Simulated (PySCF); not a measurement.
# ClGa: electronic excitations at several levels of theory

How much do the electronic excitations of ClGa (`[Cl][Ga]`) depend on the level of theory, and what does each level cost?

Programs: PySCF 2.14.0, with density-fitted response routines of our own. Each step states its level of theory. These are calculated values for one molecule in the gas phase, unless marked as measured. Atoms count from 0, in the outputs and in this text.

**Measured values to compare with.**

From Huber, Herzberg, Constants of Diatomic Molecules, NIST Chemistry WebBook, for the gas: excitation to A 3Pi0+ 3.6609 eV; excitation to B 3Pi1 3.7021 eV.

The runs below are set against these values where they give the same quantity.

## 1. The starting structure

2 atoms, charge 0, multiplicity 1; geometry from: GFN2-xTB. The atoms were then displaced at random by about 0.03 Å, so the start is not that level's minimum.

Bonds of the start (Å): Cl0–Ga1 2.25.

## 2. Geometry optimisation at PBE0-D3(BJ)/def2-SVP

The job: settings as JSON, then the geometry in Å.

```
{"job": {"xc": "PBE0", "basis": "def2-SVP", "d3": "d3bj", "grid": 1, "shake": 0.03, "kind": "geom"}, "charge": 0, "multiplicity": 1}
Cl     1.148450    -0.083240     0.007800
Ga    -1.098740    -0.004470    -0.030030
```

The run is started by

```
$ OMP_NUM_THREADS=1 python probes_run.py task.json out
```

The driver reads the jobs from task.json and runs them one after another.

Standard output:

```text
step   0  E = -2384.32293289  max force = 0.007046
step   1  E = -2384.32313233  max force = 0.002159
step   2  E = -2384.32315300  max force = 0.000152
step   3  E = -2384.32315304  max force = 0.000040
optimisation converged
```

Wall time 1.5 s (1 thread of AMD EPYC 9R45, shared host).

Relaxation path:

| step | energy from step 0 (eV) | largest force component (eV/Å) |
| --- | --- | --- |
| 0 | 0.0000 | 0.3623 |
| 1 | -0.0054 | 0.1110 |
| 2 | -0.0060 | 0.0078 |
| 3 | -0.0060 | 0.0021 |

The bond:

```
   bond  before (Å)  after (Å)  change (Å)
Cl0–Ga1       2.249      2.217      -0.032
```

The final coordinates are the input of the step that follows.

```
                         at the end point         value
  point group (found at 0.08 Å tolerance)         Cinfv
rotational constants (GHz, main isotopes)  4.431, 4.431
                        dipole moment (D)          2.04
```

## 3. TDDFT and polarisability: PBE0/aug-cc-pVDZ

The job: settings as JSON, then the geometry in Å.

```
{"job": {"kind": "uv", "xc": "PBE0", "basis": "aug-cc-pVDZ"}, "charge": 0, "multiplicity": 1}
Cl     1.132495    -0.085719     0.009656
Ga    -1.082785    -0.001991    -0.031886
```

Level: TDDFT PBE0/aug-cc-pVDZ, vertical, gas phase, core orbitals frozen in the response.

Standard output:

```text
coarse grid: 13736 points
cycle   1  E = -2384.6518407588  dE = -4.890e-01  |g| = 3.192e-01  |ddm| = 2.028e+00
cycle   2  E = -2384.5940623187  dE =  5.778e-02  |g| = 5.280e-01  |ddm| = 2.248e+00
cycle   3  E = -2384.6905429575  dE = -9.648e-02  |g| = 1.728e-02  |ddm| = 1.260e+00
cycle   4  E = -2384.6906127640  dE = -6.981e-05  |g| = 6.572e-03  |ddm| = 4.748e-02
cycle   5  E = -2384.6906249848  dE = -1.222e-05  |g| = 4.894e-04  |ddm| = 1.676e-02
cycle   6  E = -2384.6906250742  dE = -8.940e-08  |g| = 2.267e-04  |ddm| = 2.098e-03
final grid: 25040 points
cycle   7  E = -2384.6906413590  dE = -5.223e-09  |g| = 1.934e-04  |ddm| = 1.066e-03
cycle   8  E = -2384.6906413584  dE =  6.162e-10  |g| = 1.987e-04  |ddm| = 9.331e-04
cycle   9  E = -2384.6906413710  dE = -1.259e-08  |g| = 2.539e-05  |ddm| = 5.089e-04
cycle  10  E = -2384.6906413712  dE = -2.105e-10  |g| = 1.460e-06  |ddm| = 6.149e-05
converged SCF energy = -2384.6906413712

Static polarisability (au): isotropic 48.260, principal 40.843 40.843 63.093

Singlet excitations
state   eV       nm        f      main configurations
  1   4.8926    253.4   0.11385   H->L 0.94
  2   4.8926    253.4   0.11385   H->L+1 0.94
  3   5.7176    216.8   0.00000   H-1->L 0.47, H-2->L+1 0.47
  4   5.7743    214.7   0.00000   H-2->L+1 0.49, H-1->L 0.49
  5   5.7743    214.7   0.00000   H-1->L+1 0.49, H-2->L 0.49
  6   6.2717    197.7   0.00826   H-2->L 0.32, H-1->L+1 0.32, H->L+2 0.28
  7   6.9200    179.2   0.50320   H->L+2 0.57, H->L+3 0.20, H-2->L 0.09
  8   7.0975    174.7   0.07957   H->L+3 0.79, H->L+2 0.12
  9   7.5288    164.7   0.01814   H->L+5 0.87, H->L+4 0.10
 10   7.5289    164.7   0.01814   H->L+4 0.87, H->L+5 0.10

Triplet excitations (Tamm-Dancoff, eV): 3.4395 3.4395 5.3854 5.5285
```

Wall time 0.74 s (1 thread of AMD EPYC 9R45, shared host).

The orbitals next to the gap, with their largest atomic shares:

```
orbital      eV               atoms
 HOMO−3  -11.64  Cl0 63 %, Ga1 37 %
 HOMO−2   -8.88   Cl0 92 %, Ga1 8 %
 HOMO−1   -8.88   Cl0 92 %, Ga1 8 %
   HOMO   -7.55  Ga1 66 %, Cl0 34 %
   LUMO   -1.75  Ga1 90 %, Cl0 10 %
 LUMO+1   -1.75  Ga1 90 %, Cl0 10 %
 LUMO+2   -0.02  Ga1 90 %, Cl0 10 %
```

With each of the 10 states as a Gaussian band of 0.4 eV half-width at 1/e, the curve within the window shown has maxima at 253 nm (ε 9,200), 178 nm (ε 23,000) L/(mol cm). Beyond the last state computed it falls off for lack of states. The curve at chosen wavelengths:

(nm, ε (L/mol/cm)): (158, 1067), (163, 3386), (168, 9253), (174, 19954), (179, 23129), (184, 17530), (189, 9248), (194, 3707), (200, 1053), (205, 399), (210, 183), (215, 155), (220, 344), (226, 1096), (231, 2373), (236, 4235), (241, 6352), (246, 8158), (252, 9196), (257, 8899), (262, 7745), (267, 6133), (272, 4467), (278, 2770), (283, 1732), (288, 1023)

Further results of this job:

```csv
property,computed
dipole moment (D),2.45
polarisability (Å³),7.15
HOMO–LUMO gap (eV),5.80
−ε(HOMO) (eV),7.55
```

Measured excitation energies, for comparison:

```csv
state,eV,kind
A 3Pi0+,3.66,"Te (adiabatic, minimum to minimum, no zero-point energy)"
B 3Pi1,3.70,"Te (adiabatic, minimum to minimum, no zero-point energy)"
```

Sources: gas; Huber, Herzberg, Constants of Diatomic Molecules, NIST Chemistry WebBook.

## 4. Excited states and response: PBE0/aug-cc-pVTZ

The job: settings as JSON, then the geometry in Å.

```
{"job": {"kind": "uv", "xc": "PBE0", "basis": "aug-cc-pVTZ"}, "charge": 0, "multiplicity": 1}
Cl     1.132495    -0.085719     0.009656
Ga    -1.082785    -0.001991    -0.031886
```

With the program's defaults for keys left out, this is: TDDFT PBE0/aug-cc-pVTZ, vertical, gas phase, core orbitals frozen in the response.

Standard output:

```text
coarse grid: 13736 points
cycle   1  E = -2384.7225000284  dE = -4.847e-01  |g| = 4.452e-01  |ddm| = 4.049e+00
cycle   2  E = -2384.6493765139  dE =  7.312e-02  |g| = 6.813e-01  |ddm| = 4.560e+00
cycle   3  E = -2384.7711077030  dE = -1.217e-01  |g| = 6.228e-02  |ddm| = 2.990e+00
cycle   4  E = -2384.7718507713  dE = -7.431e-04  |g| = 1.874e-02  |ddm| = 2.659e-01
cycle   5  E = -2384.7719357000  dE = -8.493e-05  |g| = 9.843e-04  |ddm| = 5.490e-02
cycle   6  E = -2384.7719360204  dE = -3.204e-07  |g| = 6.433e-04  |ddm| = 7.196e-03
final grid: 25040 points
cycle   7  E = -2384.7719154614  dE =  4.090e-09  |g| = 6.669e-04  |ddm| = 4.042e-03
cycle   8  E = -2384.7719154179  dE =  4.349e-08  |g| = 7.968e-04  |ddm| = 4.487e-03
cycle   9  E = -2384.7719155856  dE = -1.676e-07  |g| = 7.940e-05  |ddm| = 2.699e-03
cycle  10  E = -2384.7719155871  dE = -1.502e-09  |g| = 5.157e-06  |ddm| = 2.067e-04
cycle  11  E = -2384.7719155871  dE = -5.457e-12  |g| = 1.741e-06  |ddm| = 2.388e-05
converged SCF energy = -2384.7719155871

Static polarisability (au): isotropic 49.053, principal 41.917 41.917 63.324

Singlet excitations
state   eV       nm        f      main configurations
  1   4.8403    256.1   0.11182   H->L 0.53, H->L+1 0.45
  2   4.8403    256.1   0.11182   H->L+1 0.53, H->L 0.45
  3   5.7260    216.5   0.00000   H-1->L+1 0.41, H-2->L 0.41, H-1->L 0.08
  4   5.7752    214.7   0.00000   H-2->L 0.50, H-1->L+1 0.50
  5   5.7752    214.7   0.00000   H-2->L+1 0.50, H-1->L 0.50
  6   6.2567    198.2   0.00963   H-2->L+1 0.28, H-1->L 0.28, H->L+2 0.28
  7   6.7960    182.4   0.13109   H->L+3 0.69, H->L+2 0.27
  8   6.9897    177.4   0.48196   H->L+2 0.43, H->L+3 0.29, H-2->L+1 0.09
  9   7.6003    163.1   0.03100   H->L+4 0.95
 10   7.6003    163.1   0.03100   H->L+5 0.95

Triplet excitations (Tamm-Dancoff, eV): 3.4144 3.4144 5.3939 5.5323
```

Run time: 1.5 s. Hardware: 1 thread of AMD EPYC 9R45, shared host; peak memory 0.37 GiB.

Key values: HOMO -7.52 eV, LUMO -1.75 eV; lowest singlet 4.84 eV.

## 5. Ultraviolet spectrum: PBE0/def2-TZVPD

The job: settings as JSON, then the geometry in Å.

```
{"job": {"kind": "uv", "xc": "PBE0", "basis": "def2-TZVPD"}, "charge": 0, "multiplicity": 1}
Cl     1.132495    -0.085719     0.009656
Ga    -1.082785    -0.001991    -0.031886
```

Method: TDDFT PBE0/def2-TZVPD, vertical, gas phase, core orbitals frozen in the response.

Standard output:

```text
coarse grid: 13736 points
cycle   1  E = -2384.6630674850  dE = -4.869e-01  |g| = 6.919e-01  |ddm| = 1.022e+00
cycle   2  E = -2384.5600366453  dE =  1.030e-01  |g| = 1.045e+00  |ddm| = 1.129e+00
cycle   3  E = -2384.7272521218  dE = -1.672e-01  |g| = 7.695e-02  |ddm| = 7.125e-01
cycle   4  E = -2384.7283464864  dE = -1.094e-03  |g| = 2.936e-02  |ddm| = 8.416e-02
cycle   5  E = -2384.7285690232  dE = -2.225e-04  |g| = 1.854e-03  |ddm| = 2.626e-02
cycle   6  E = -2384.7285696930  dE = -6.699e-07  |g| = 1.026e-03  |ddm| = 3.214e-03
final grid: 25040 points
cycle   7  E = -2384.7285476861  dE = -9.703e-09  |g| = 1.077e-03  |ddm| = 1.452e-03
cycle   8  E = -2384.7285476265  dE =  5.960e-08  |g| = 1.330e-03  |ddm| = 1.517e-03
cycle   9  E = -2384.7285479309  dE = -3.045e-07  |g| = 1.725e-04  |ddm| = 8.131e-04
cycle  10  E = -2384.7285479353  dE = -4.316e-09  |g| = 3.494e-06  |ddm| = 1.101e-04
cycle  11  E = -2384.7285479353  dE = -5.457e-12  |g| = 9.910e-07  |ddm| = 7.329e-06
converged SCF energy = -2384.7285479353

Static polarisability (au): isotropic 49.396, principal 42.313 42.313 63.562

Singlet excitations
state   eV       nm        f      main configurations
  1   4.8570    255.3   0.11174   H->L 0.98
  2   4.8570    255.3   0.11174   H->L+1 0.98
  3   5.7336    216.2   0.00000   H-1->L 0.50, H-2->L+1 0.50
  4   5.7848    214.3   0.00000   H-2->L+1 0.45, H-1->L 0.45
  5   5.7848    214.3   0.00000   H-1->L+1 0.45, H-2->L 0.45
  6   6.3019    196.7   0.00186   H-2->L 0.38, H-1->L+1 0.38, H->L+2 0.23
  7   7.1087    174.4   0.09006   H->L+3 0.98
  8   7.3197    169.4   0.88960   H->L+2 0.73, H-2->L 0.09, H-1->L+1 0.09
  9   7.8884    157.2   0.04000   H-1->L+2 0.95
 10   7.8884    157.2   0.04000   H-2->L+2 0.95

Triplet excitations (Tamm-Dancoff, eV): 3.4248 3.4248 5.3996 5.5387
```

It took 1.3 s on 1 thread of AMD EPYC 9R45, shared host; peak memory 0.37 GiB.

Key values: HOMO -7.51 eV, LUMO -1.72 eV; lowest singlet 4.86 eV.

## 6. Side by side: electronic excitations

Excitations and ground-state properties, with basis size and wall time:

```
             run  lowest singlet (eV)  brightest (eV)      f  gap (eV)  α (Å³)  μ (D)  functions    time
PBE0/aug-cc-pVDZ                 4.89            6.92  0.503      5.80    7.15   2.45         63  0.74 s
PBE0/aug-cc-pVTZ                 4.84            6.99  0.482      5.78    7.27   2.42        109   1.5 s
 PBE0/def2-TZVPD                 4.86            7.32  0.890      5.80    7.32   2.42        100   1.3 s
```

## 7. What came out

| quantity | value |
| --- | --- |
| point group | Cinfv |
| rotational constants (main isotopes) | 4.43, 4.43 GHz |
| lowest singlet (PBE0/aug-cc-pVDZ) | 4.89 eV (253 nm), f = 0.114 |
| brightest single state of those computed | state 7, 6.92 eV, f = 0.503 |
| lowest triplet | 3.44 eV |
| range of the lowest singlet | 4.84 to 4.89 eV |

What this shows: Single values in the summary come from the first run of each kind that ended normally (PBE0/aug-cc-pVDZ), which need not be the best level. The start was shaken at random, so part of the energy gained undoes that. The optimisation took 3 steps and gained 0.006 eV; among the close pairs (by a distance rule), Cl0–Ga1 changed most, from 2.249 to 2.217 Å. The lowest computed triplet (3.44 eV, vertical) stands against 3.66 eV for the lowest triplet in the measured list, an adiabatic value that should lie below a vertical one; the two are paired by order alone, not by symmetry. The lowest singlet, at 4.89 eV, is HOMO→LUMO 0.94 and is bright; of the 10 states computed, the strongest absorption comes from state 7 at 6.92 eV. The lowest triplet lies 1.45 eV below the lowest singlet (triplets in Tamm-Dancoff, singlets in full TDDFT). The lowest singlet runs from 4.84 eV (PBE0/aug-cc-pVTZ) to 4.89 eV (PBE0/aug-cc-pVDZ), while the orbital gap spans 5.78 to 5.80 eV. The lowest state need not be the same one in every run.
